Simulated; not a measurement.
**Zn (Zinc) (001): surface energy and levels**

The task, for Zn (Zinc): cut the (001) surface, relax it and get its surface energy and levels.

The COD entry's cell or inner coordinates are ideal or old and differ from later refinements, so a difference from it is no clean test against experiment.

Program: an electronic-structure code. Level of theory: DFT PBEsol, scalar-relativistic, plane waves, PAW. These are calculated values, not measurements.

1 further run of the same task is left out (set aside as unsound or not needed).

### Step 1. The starting structure

Symmetry: P6_3/mmc, No. 194, hexagonal system. The conventional cell has a = 2.593 Å, b = 2.593 Å, c = 4.895 Å, α = 90.00°, β = 90.00°, γ = 120.00°. Zn (site symmetry -6m2) is surrounded by 12 Zn at 2.59 to 2.87 Å.

Structure file:

```
CELL_PARAMETERS angstrom
2.59268 0.00000 0.00000
-1.29634 2.24533 0.00000
0.00000 0.00000 4.89507
ATOMIC_POSITIONS crystal
Zn 0.33333 0.66667 0.25000
Zn 0.66667 0.33333 0.75000
```

It is the result of an earlier relaxation at this level (volume 14.25 Å³/atom; gap on the mesh: none (metal)).

### Step 2. The bulk in the cell of the plane

Contents of input.yaml:

```yaml
crystal:
  lattice:
    - [2.5926807947, 0.0, 0.0]
    - [-1.2963403974, 2.2453274321, 0.0]
    - [0.0, 0.0, 4.8950670643]
  atoms:
    - { symbol: Zn, position: [0.3333333333, 0.6666666667, 0.25] }
    - { symbol: Zn, position: [0.6666666667, 0.3333333333, 0.75] }
basis:
  ecutwfc: 420
kpoints:
  mp_grid: { grid: [15, 15, 7] }
hamiltonian:
  xc: pbesol
scf:
  occupations: { method: gaussian, width: 0.1 }
output:
  forces: true
  stress: true
  eigenvalues: true
```

Command:

```
dft run input.yaml --threads 1 --pin off --max-ram 2560MiB --backend cpu --events-out ev --progress --plain --runs-dir out
```

Standard output, cut to the lines that bear on the results:

```text
Warning: RAYON_NUM_THREADS=1 ignored (pool sized by the plan → 1); use --threads N
[...]
Pseudopotentials: kind: paw
Pseudopotential: Zn, paw, valence charge 12, recommended cutoff 420 eV (normal), Zn.paw
Functional definition: PBEsol
[...]
Crystal: 2 atoms, lattice volume = 28.496 Å³
Basis set: ecut = 420 eV, 563 PW (Γ), exchange–correlation on 36×36×72 points (8 copies of the dense FFT grid, shifted against one another)
Bands: 16, of which v1, the nominal top of the filled ones, is band 12 counted from 1 (11 counted from 0)
Symmetry: 24 space group operations
Space group: P63/mmc (ITA 194), of the structure as read, at distance tolerance 3.1e-5 Å
k-points: 108 of 1575
[...]
SCF iter   1: F=—  HF=-6561.819859 eV  |F-HF|=—  |Δ(HF+E_count)|=         —  Δρ=5.67e-3  dr2=5.14e-3  ethr=1.77e-3  ⟨swp⟩=5.1  Hψ=8480  notcnv=0
[...]
SCF iter   6: F=-6561.818420 eV  HF=-6561.818420 eV  |F-HF|=7.86e-10  |Δ(HF+E_count)|=   6.09e-9  Δρ=3.76e-6  dr2=1.89e-9  ethr=7.52e-11  ⟨swp⟩=2.5  Hψ=6842  notcnv=0
[...]
SCF converged after 6 iterations
Free energy (F): -6561.818420 eV
[...]
E sigma→0 (E₀):  -6561.817559 eV
Entropy (-TS):   -0.001722 eV (-0.861 meV/atom)
Fermi energy:    11.959347 eV
[...]
--- Forces (eV/Å), atoms counted from 1 ---
  atom   1  Zn     0.00000000    -0.00000000     0.00000000
  atom   2  Zn    -0.00000000     0.00000000     0.00000000
[...]
--- Stress (GPa, compression-positive) ---
       -0.503564       0.000000       0.000000
        0.000000      -0.503564       0.000000
        0.000000       0.000000       1.101053
  P = ⅓ Tr σ = 0.0313 GPa (0.313 kbar)
--- Band table (eV; the first three rows and the last of 108) ---
  k-point 0: bands = ["0.9252", "2.9492", "3.7779", "4.0606", "4.0606", "4.1137", "4.1137", "4.5193", "4.5193", "4.7371", "4.7371", "7.8108", "8.7099", "25.3916", "29.1618", "30.4215"]
[...]
```

Wall time 3 s (1 thread of Intel Xeon Platinum 8175M at 2.50GHz (Skylake/Cascade Lake), shared host); peak memory 0.39 GiB.

Bulk reference and slab share their plane, in-plane mesh and smearing. Its energy with the smearing taken to zero: -3280.9088 eV/atom.

### Step 3. Cutting the (001) slab

Planes are indexed in the bulk's conventional cell (P6_3/mmc (No. 194)), a = 2.593 Å, b = 2.593 Å, c = 4.895 Å, α = 90.00°, β = 90.00°, γ = 120.00°.

Cut from the relaxed bulk: a (001) slab, 9.8 Å thick as cut, with 15 Å of vacuum; its outer planes are Zn (top) and Zn (bottom).

The slab as cut. Its planes from the bottom up:

```tsv
plane	atoms per cell	height over the lowest (Å)
1	Zn	0.00
2	Zn	2.45
3	Zn	4.90
4	Zn	7.34
5	Zn	9.79
```

### Step 4. The slab as cut, atoms at the bulk's places

A dipole layer in the vacuum cancels the field that periodic copies would set up if the slab's two faces differ.

Contents of input.yaml:

```yaml
crystal:
  lattice:
    - [2.5926807947, 0.0, 0.0]
    - [-1.2963403974, 2.2453274321, 0.0]
    - [0.0, 0.0, 24.7901341286]
  atoms:
    - { symbol: Zn, position: [0.3333333333, 0.6666666667, 0.3025397104] }
    - { symbol: Zn, position: [0.6666666667, 0.3333333333, 0.4012698552] }
    - { symbol: Zn, position: [0.3333333333, 0.6666666667, 0.5] }
    - { symbol: Zn, position: [0.6666666667, 0.3333333333, 0.5987301448] }
    - { symbol: Zn, position: [0.3333333333, 0.6666666667, 0.6974602896] }
basis:
  ecutwfc: 420
kpoints:
  mp_grid: { grid: [15, 15, 1] }
hamiltonian:
  xc: pbesol
scf:
  occupations: { method: gaussian, width: 0.1 }
output:
  forces: true
  stress: true
  eigenvalues: true
  write_density: true
  write_potential: true
  elf: true
  volumetric_format: npy
efield:
  axis: 3
  dipole_correction: true
```

Command:

```
dft run input.yaml --threads 1 --pin off --max-ram 2560MiB --backend cpu --events-out ev --progress --plain --runs-dir out
```

Standard output, cut to the lines that bear on the results:

```text
Warning: RAYON_NUM_THREADS=1 ignored (pool sized by the plan → 1); use --threads N
[...]
[... 3 set-up lines as earlier in the session ...]
[...]
Crystal: 5 atoms, lattice volume = 144.314 Å³
Basis set: ecut = 420 eV, 2885 PW (Γ), exchange–correlation on 36×36×360 points (8 copies of the dense FFT grid, shifted against one another)
Bands: 36, of which v1, the nominal top of the filled ones, is band 30 counted from 1 (29 counted from 0)
Symmetry: 6 space group operations
k-points: 27 of 225 (time reversal used)
[...]
SCF iter   1: F=—  HF=-16404.184404 eV  |F-HF|=—  |Δ(HF+E_count)|=         —  Δρ=3.64e-3  dr2=1.44e-1  ethr=1.77e-3  p=0.000 e·Å  D=2.51e-13 V/Å  ΔV_dip=-0.00 eV  dr2_dipole=2.69e-7  V_vac-E_F(+/−)=4.28/4.28 eV  ⟨swp⟩=13.3  Hψ=6188  notcnv=0
[...]
WARN: The output density's exchange-correlation potential varies sharply where the density is thin. Do not read a vacuum level from v_tot or v_xc, or from such a field of the output density. On a cell that repeats whose density bears no net charge and no dipole along the vacuum's axis use [...]
SCF converged after 8 iterations
Free energy (F): -16404.176157 eV
[...]
E sigma→0 (E₀):  -16404.174189 eV
Entropy (-TS):   -0.003937 eV (-0.787 meV/atom)
Fermi energy:    3.657488 eV
Dipole field:    D = -0.000001 V/Å  (p = -0.000001 e·Å, saw-weighted, corrected)
Work function:   Φ+ = 4.2125 eV   Φ− = 4.2125 eV
Levels:          The Fermi level and band energies are counted from a zero that moves with the ramp; work functions are not
[...]
--- Forces (eV/Å), atoms counted from 1 ---
  atom   1  Zn     0.00000000     0.00000000     0.00775512
  atom   2  Zn    -0.00000000    -0.00000000     0.06563239
  atom   3  Zn     0.00000000     0.00000000    -0.00000013
  atom   4  Zn    -0.00000000    -0.00000000    -0.06563231
  atom   5  Zn     0.00000000     0.00000000    -0.00775520
[...]
--- Stress (GPa, compression-positive) ---
       -1.025761      -0.000000      -0.000000
       -0.000000      -1.025761      -0.000000
       -0.000000      -0.000000      -0.441339
  P = ⅓ Tr σ = -0.8310 GPa (-8.310 kbar)
--- Band table (eV; the first three rows and the last of 27) ---
[...]
```

Run time: 20 s. Hardware: 1 thread of Intel Xeon Platinum 8175M at 2.50GHz (Skylake/Cascade Lake), shared host; peak memory 0.47 GiB.

From the log: work function 4.21 eV.

Density in a lattice plane of the grid's cell (edges 2.59 and 24.79 Å, at 0.667 of the third edge), which holds Zn.

Ten even steps from '0' (-0.01 e/Å³) to '9' (37.92 e/Å³):
```
000000
000000
000000
000000
000000
018200
000000
000000
000000
029200
000000
000000
000000
018200
000000
000000
000000
000000
000000
000000
```
Columns run along the first of these edges and rows up along the second, over one cell in 6 and 20 even steps from the bottom left corner. Atoms in the plane (fractional): Zn at (0.33, 0.30), Zn at (0.33, 0.50), Zn at (0.33, 0.70).

ELF in the same plane.

Values, 12 rows by 6 columns:
```
0.00 0.00 0.00 0.00 0.00 0.00
0.00 0.00 0.00 0.00 0.00 0.00
0.26 0.22 0.21 0.22 0.26 0.29
0.20 0.18 0.15 0.18 0.21 0.29
0.21 0.31 0.43 0.31 0.21 0.19
0.21 0.02 0.00 0.02 0.20 0.32
0.21 0.31 0.43 0.31 0.21 0.19
0.20 0.18 0.15 0.18 0.21 0.29
0.26 0.22 0.21 0.22 0.26 0.29
0.00 0.00 0.00 0.00 0.00 0.00
0.00 0.00 0.00 0.00 0.00 0.00
0.00 0.00 0.00 0.00 0.00 0.00
```
Columns run along the first of these edges and rows up along the second, over one cell in 6 and 12 even steps from the bottom left corner. Atoms in the plane (fractional): Zn at (0.33, 0.30), Zn at (0.33, 0.50), Zn at (0.33, 0.70).

Both are smooth fields of the valence electrons: close to the nuclei they are not physical.

Outside the cores ELF peaks at 0.49 between the atoms, 1.5 Å from Zn.

[end of part 1 of 2]
